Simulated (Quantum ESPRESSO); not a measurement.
# MnCo (Pm-3m) in Quantum ESPRESSO: a series of runs, part 2 of 3

Quantum ESPRESSO 7.5.

**3. Single point, PBEsol, collinear spin, ferromagnetic start**

Contents of pw.in:

```
&CONTROL
  calculation = 'scf'
  prefix = 'pwscf'
  outdir = './tmp'
  pseudo_dir = './pseudo'
  tprnfor = .true.
  tstress = .true.
  disk_io = 'nowf'
/
&SYSTEM
  ibrav = 0
  nat = 2
  ntyp = 2
  ecutwfc = 56
  ecutrho = 448
  nbnd = 27
  occupations = 'smearing'
  smearing = 'fd'
  degauss = 0.00367493
  nspin = 2
  starting_magnetization(1) = 0.1176
  starting_magnetization(2) = 0.2667
/
&ELECTRONS
  conv_thr = 4d-10
  electron_maxstep = 120
  mixing_beta = 0.3
/
ATOMIC_SPECIES
Co    58.9332 co_pbesol_v1.2.uspp.F.UPF
Mn    54.9380 mn_pbesol_v1.5.uspp.F.UPF
CELL_PARAMETERS angstrom
   2.8536000000    0.0000000000    0.0000000000
   0.0000000000    2.8536000000    0.0000000000
   0.0000000000    0.0000000000    2.8536000000
ATOMIC_POSITIONS angstrom
Co     1.4268000000    1.4268000000    1.4268000000
Mn     0.0000000000    0.0000000000    0.0000000000
K_POINTS automatic
9 9 9 0 0 0
```

Potentials or basis: GBRV 1.5 PBEsol.

Run with:

```
OMP_NUM_THREADS=1 mpirun -n 2 pw.x -nk 2 -in pw.in > pw.out
```

pw.out:

```text
This program is part of the open-source Quantum ESPRESSO suite
     for quantum simulation of materials; please cite
[... 13 lines left out ...]
     --------------------
     sticks:   dense  smooth     PW     G-vecs:    dense   smooth      PW
     Sum        1041     517    161                25173     8829    1551

     Using Slab Decomposition

     bravais-lattice index     =            0
     lattice parameter (alat)  =       5.3925  a.u.
     unit-cell volume          =     156.8108 (a.u.)^3
     number of atoms/cell      =            2
     number of atomic types    =            2
     number of electrons       =        32.00
     number of Kohn-Sham states=           27
     kinetic-energy cutoff     =      56.0000  Ry
     charge density cutoff     =     448.0000  Ry
     scf convergence threshold =      4.0E-10
     mixing beta               =       0.3000
     number of iterations used =            8  plain     mixing
     Exchange-correlation= SLA  PW   PSX  PSC
                           (   1   4  10   8   0   0   0)

     celldm(1)=   5.392522  celldm(2)=   0.000000  celldm(3)=   0.000000
     celldm(4)=   0.000000  celldm(5)=   0.000000  celldm(6)=   0.000000

     crystal axes: (cart. coord. in units of alat)
               a(1) = (   1.000000   0.000000   0.000000 )
               a(2) = (   0.000000   1.000000   0.000000 )
               a(3) = (   0.000000   0.000000   1.000000 )

     reciprocal axes: (cart. coord. in units 2 pi/alat)
               b(1) = (  1.000000  0.000000  0.000000 )
               b(2) = (  0.000000  1.000000  0.000000 )
               b(3) = (  0.000000  0.000000  1.000000 )

     PseudoPot. # 1 for Co read from file:
     co_pbesol_v1.2.uspp.F.UPF
     Pseudo is Ultrasoft + core correction, Zval = 17.0
     Generated by new atomic code, or converted to UPF format
     Using radial grid of  863 points,  6 beta functions with:
                l(1) =   0
                l(2) =   0
                l(3) =   1
                l(4) =   1
                l(5) =   2
                l(6) =   2
     Q(r) pseudized with  8 coefficients,  rinner =    1.200   1.200   1.200
                                                       1.200   1.200

     PseudoPot. # 2 for Mn read from file:
     mn_pbesol_v1.5.uspp.F.UPF
     Pseudo is Ultrasoft + core correction, Zval = 15.0
     Generated by new atomic code, or converted to UPF format
     Using radial grid of  859 points,  6 beta functions with:
                l(1) =   0
                l(2) =   0
                l(3) =   1
                l(4) =   1
                l(5) =   2
                l(6) =   2
     Q(r) pseudized with  8 coefficients,  rinner =    0.950   0.950   0.950
                                                       0.950   0.950

     atomic species   valence    mass     pseudopotential
     Co               17.00    58.93320     Co( 1.00)
     Mn               15.00    54.93800     Mn( 1.00)

     Starting magnetic structure
     atomic species   magnetization
     Co              0.118
     Mn              0.267

     48 Sym. Ops., with inversion, found

   Cartesian axes

     site n.     atom                  positions (alat units)
         1        Co     tau(   1) = (   0.5000000   0.5000000   0.5000000  )
         2        Mn     tau(   2) = (   0.0000000   0.0000000   0.0000000  )

     number of k points=    35  Fermi-Dirac smearing, width (Ry)=  0.0037
                       cart. coord. in units 2pi/alat
        k(    1) = (   0.0000000   0.0000000   0.0000000), wk =   0.0013717
        k(    2) = (   0.0000000   0.0000000   0.1111111), wk =   0.0082305
        k(    3) = (   0.0000000   0.0000000   0.2222222), wk =   0.0082305
        k(    4) = (   0.0000000   0.0000000   0.3333333), wk =   0.0082305
        k(    5) = (   0.0000000   0.0000000   0.4444444), wk =   0.0082305
        k(    6) = (   0.0000000   0.1111111   0.1111111), wk =   0.0164609
[... 27 lines left out ...]
        k(   34) = (   0.3333333   0.4444444   0.4444444), wk =   0.0329218
        k(   35) = (   0.4444444   0.4444444   0.4444444), wk =   0.0109739

     Dense  grid:    25173 G-vectors     FFT dimensions: (  40,  40,  40)

     Smooth grid:     8829 G-vectors     FFT dimensions: (  25,  25,  25)

     Check: negative core charge=   -0.000043
     Generating pointlists ...
     new r_m :   0.3572 (alat units)  1.9264 (a.u.) for type    1
     new r_m :   0.3572 (alat units)  1.9264 (a.u.) for type    2

     Initial potential from superposition of free atoms

     starting charge      30.4999, renormalised to      32.0000
     Starting wfcs are   26 randomized atomic wfcs +    1 random wfcs

     Self-consistent Calculation

     iteration #  1     ecut=    56.00 Ry     beta= 0.30
     Davidson diagonalization with overlap
     ethr =  1.00E-02,  avg # of iterations =  4.6

     total energy              =    -505.91373829 Ry
     estimated scf accuracy    <      11.54546723 Ry

     total magnetization       =     3.38 Bohr mag/cell
     absolute magnetization    =     3.39 Bohr mag/cell

     iteration #  2     ecut=    56.00 Ry     beta= 0.30
     Davidson diagonalization with overlap
     ethr =  1.00E-02,  avg # of iterations =  2.1

     total energy              =    -508.06213887 Ry
     estimated scf accuracy    <      19.27597556 Ry

     total magnetization       =     1.12 Bohr mag/cell
     absolute magnetization    =     1.18 Bohr mag/cell
[... 141 lines left out ...]
     iteration # 17     ecut=    56.00 Ry     beta= 0.30
     Davidson diagonalization with overlap
     ethr =  1.29E-11,  avg # of iterations =  1.5

     total energy              =    -509.34473965 Ry
     estimated scf accuracy    <          1.0E-09 Ry

     total magnetization       =     4.04 Bohr mag/cell
     absolute magnetization    =     4.16 Bohr mag/cell

     iteration # 18     ecut=    56.00 Ry     beta= 0.30
     Davidson diagonalization with overlap
     ethr =  3.25E-12,  avg # of iterations =  1.7

     Magnetic moment per site  (integrated on atomic sphere of radius R)
     atom   1 (R=0.357)  charge= 15.5839  magn=  1.3024
     atom   2 (R=0.357)  charge= 13.2414  magn=  2.7062

     End of self-consistent calculation

 ------ SPIN UP ------------

          k = 0.0000 0.0000 0.0000 (  1141 PWs)   bands (ev):

   -77.8845 -62.5643 -41.2573 -41.2573 -41.2573 -31.3674 -31.3674 -31.3674
     8.9941  12.8379  12.8379  15.3326  15.3326  15.3326  16.6242  16.6242
    17.7971  17.7971  17.7971  27.0254  27.0254  27.0254  32.9167  32.9167
    37.6318  41.4379  41.4379

          k = 0.0000 0.0000 0.1111 (  1117 PWs)   bands (ev):

   -77.8842 -62.5633 -41.2615 -41.2568 -41.2568 -31.3792 -31.3668 -31.3668
     9.2462  12.9441  12.9465  15.3299  15.3299  15.3996  16.5092  16.6695
    17.5806  17.5806  17.7232  25.5093  27.5081  27.5081  32.9755  33.9097
    38.5157  40.1706  41.2521

          k = 0.0000 0.0000 0.2222 (  1113 PWs)   bands (ev):

   -77.8833 -62.5609 -41.2722 -41.2555 -41.2555 -31.4090 -31.3654 -31.3654
     9.9740  13.1998  13.2618  15.3407  15.3407  15.5922  16.1767  16.7941
    17.0657  17.0657  17.5131  22.8433  28.8144  28.8144  33.1615  34.8329
    38.1811  40.1034  40.1034
[... 213 lines left out ...]
   -77.8769 -62.5415 -41.2878 -41.2877 -41.2782 -31.4464 -31.4464 -31.4249
    13.7848  13.9866  14.1761  14.2657  14.8766  14.9362  16.4940  16.5181
    17.1217  17.2555  21.9963  23.0215  25.1155  26.2651  27.9786  29.4329
    30.1302  31.9483  47.9560

          k = 0.4444 0.4444 0.4444 (  1082 PWs)   bands (ev):

   -77.8763 -62.5397 -41.2866 -41.2864 -41.2864 -31.4456 -31.4456 -31.4452
    14.0716  14.2399  14.2399  14.5130  14.5130  14.5496  16.4839  16.4839
    17.2584  17.2584  23.5434  24.9997  24.9997  26.5281  27.1653  27.1653
    28.3235  29.9457  51.7043

 ------ SPIN DOWN ----------

          k = 0.0000 0.0000 0.0000 (  1141 PWs)   bands (ev):

   -76.1123 -59.3847 -39.5597 -39.5597 -39.5597 -28.2664 -28.2664 -28.2664
     9.3422  14.4419  14.4419  16.8465  16.8465  16.8465  19.0933  19.0933
    20.1446  20.1446  20.1446  27.4554  27.4554  27.4554  34.0555  34.0555
    38.6918  41.5254  41.5254

          k = 0.0000 0.0000 0.1111 (  1117 PWs)   bands (ev):

   -76.1119 -59.3837 -39.5644 -39.5592 -39.5592 -28.2801 -28.2657 -28.2657
     9.5960  14.5282  14.5620  16.8263  16.8263  16.9051  18.9566  19.1408
    19.8722  19.8722  20.0770  26.1529  28.0047  28.0047  34.0828  34.8910
    39.5413  40.4057  41.4337

          k = 0.0000 0.0000 0.2222 (  1113 PWs)   bands (ev):

   -76.1110 -59.3810 -39.5761 -39.5578 -39.5578 -28.3146 -28.2639 -28.2639
    10.3325  14.7006  14.9084  16.7835  16.7835  17.0659  18.5660  19.2394
    19.2726  19.2726  19.8930  23.8294  29.4330  29.4330  34.1701  35.6835
    38.6284  40.5860  40.5860
[... 213 lines left out ...]
   -76.1040 -59.3592 -39.5933 -39.5932 -39.5828 -28.3567 -28.3567 -28.3318
    15.0220  15.2829  15.4701  15.5042  16.2034  16.2888  18.3938  18.4920
    19.9829  20.3030  23.3726  24.2475  26.2917  27.2812  28.8010  30.3053
    30.8320  32.9340  48.2588

          k = 0.4444 0.4444 0.4444 (  1082 PWs)   bands (ev):

   -76.1034 -59.3571 -39.5920 -39.5918 -39.5918 -28.3556 -28.3556 -28.3552
    15.2849  15.3988  15.3988  15.8940  16.0055  16.0055  18.3853  18.3853
    20.3187  20.3187  24.7604  26.0892  26.0892  27.1975  28.1888  28.1888
    29.1129  31.0404  51.9818

     the Fermi energy is    17.5485 ev

!    total energy              =    -509.34473965 Ry
     estimated scf accuracy    <          3.9E-10 Ry
     smearing contrib. (-TS)   =      -0.00118275 Ry
     internal energy E=F+TS    =    -509.34355690 Ry

     The total energy is F=E-TS. E is the sum of the following terms:
     one-electron contribution =    -246.24730956 Ry
     hartree contribution      =     141.84743085 Ry
     xc contribution           =     -58.65708230 Ry
     ewald contribution        =    -346.28659590 Ry

     total magnetization       =     4.04 Bohr mag/cell
     absolute magnetization    =     4.16 Bohr mag/cell

     convergence has been achieved in  18 iterations

     Forces acting on atoms (cartesian axes, Ry/au):

     atom    1 type  1   force =     0.00000000    0.00000000    0.00000000
     atom    2 type  2   force =     0.00000000    0.00000000    0.00000000

     Total force =     0.000000     Total SCF correction =     0.000000

     Computing stress (Cartesian axis) and pressure

          total   stress  (Ry/bohr**3)                   (kbar)     P=      -98.27
  -0.00066802   0.00000000   0.00000000          -98.27        0.00        0.00
   0.00000000  -0.00066802   0.00000000            0.00      -98.27        0.00
   0.00000000   0.00000000  -0.00066802            0.00        0.00      -98.27

=------------------------------------------------------------------------------=
   JOB DONE.
=------------------------------------------------------------------------------=
```

Run time: 22 s. Hardware: 2 MPI ranks of Intel Xeon Platinum 8375C at 2.90GHz (Ice Lake), shared host; peak memory 0.22 GiB.

What came out:

```yaml
Free_energy: -6929.9882 eV
Pressure: -9.8 GPa
Band_gap_on_the_k_mesh: none (metal or under the smearing width)
Net_moment: 4.04 μB per cell
Absolute_moment: 4.16 μB per cell
Site_moments: Co +1.30; Mn +2.71 μB
Valence_electrons_inside_the_program's_atomic_spheres: Co 15.58; Mn 13.24
```

**4. Single point, PBEsol, collinear spin, antiferromagnetic start**

Changes to pw.in since step 3:

```diff
@@ -7,3 +7,3 @@
   tstress = .true.
-  disk_io = 'nowf'
+  disk_io = 'low'
 /
@@ -21,3 +21,3 @@
   starting_magnetization(1) = 0.1176
-  starting_magnetization(2) = 0.2667
+  starting_magnetization(2) = -0.2667
 /
```

Contents of pp_density.in:

```
&INPUTPP
  prefix = 'pwscf'
  outdir = './tmp'
  filplot = 'density.dat'
  plot_num = 0
/
&PLOT
  nfile = 1
  filepp(1) = 'density.dat'
  iflag = 3
  output_format = 6
  fileout = 'density.cube'
/
```

Contents of pp_potential.in:

```
&INPUTPP
  prefix = 'pwscf'
  outdir = './tmp'
  filplot = 'potential.dat'
  plot_num = 11
/
&PLOT
  nfile = 1
  filepp(1) = 'potential.dat'
  iflag = 3
  output_format = 6
  fileout = 'potential.cube'
/
```

Contents of pp_spin.in:

```
&INPUTPP
  prefix = 'pwscf'
  outdir = './tmp'
  filplot = 'spin.dat'
  plot_num = 6
/
&PLOT
  nfile = 1
  filepp(1) = 'spin.dat'
  iflag = 3
  output_format = 6
  fileout = 'spin.cube'
/
```

Run with:

```
OMP_NUM_THREADS=1 mpirun -n 2 pw.x -nk 2 -in pw.in > pw.out
OMP_NUM_THREADS=1 mpirun -n 1 pp.x -in pp_density.in > pp_density.out
OMP_NUM_THREADS=1 mpirun -n 1 pp.x -in pp_potential.in > pp_potential.out
OMP_NUM_THREADS=1 mpirun -n 1 pp.x -in pp_spin.in > pp_spin.out
```

Wall time 1.7 min (2 MPI ranks of Intel Xeon Platinum 8375C at 2.90GHz (Ice Lake), shared host); peak memory 0.24 GiB.

It converged, with:

| Item | Value |
| --- | --- |
| Free energy | -6929.9882 eV |
| Pressure | -9.8 GPa |
| Band gap on the k mesh | none (metal or under the smearing width) |
| Net moment | -4.04 μB per cell |
| Absolute moment | 4.16 μB per cell |
| Site moments | Co -1.30; Mn -2.71 μB |
| Valence electrons inside the program's atomic spheres | Co 15.58; Mn 13.24 |

Levels at points of the mesh, in eV from the Fermi level:
Spin up:
```csv
k point,band 10,band 11,band 12,band 13,band 14,band 15,band 16,band 17,band 18,band 19
"(0.00, 0.00, 0.00)",-3.11,-3.11,-0.70,-0.70,-0.70,1.54,1.54,2.60,2.60,2.60
```
Spin down:
```
           k point  band 14  band 15  band 16  band 17  band 18  band 19  band 20  band 21  band 22  band 23
(0.00, 0.00, 0.00)    -2.22    -0.92    -0.92     0.25     0.25     0.25     9.48     9.48     9.48    15.37
```

[end of part 2 of 3]
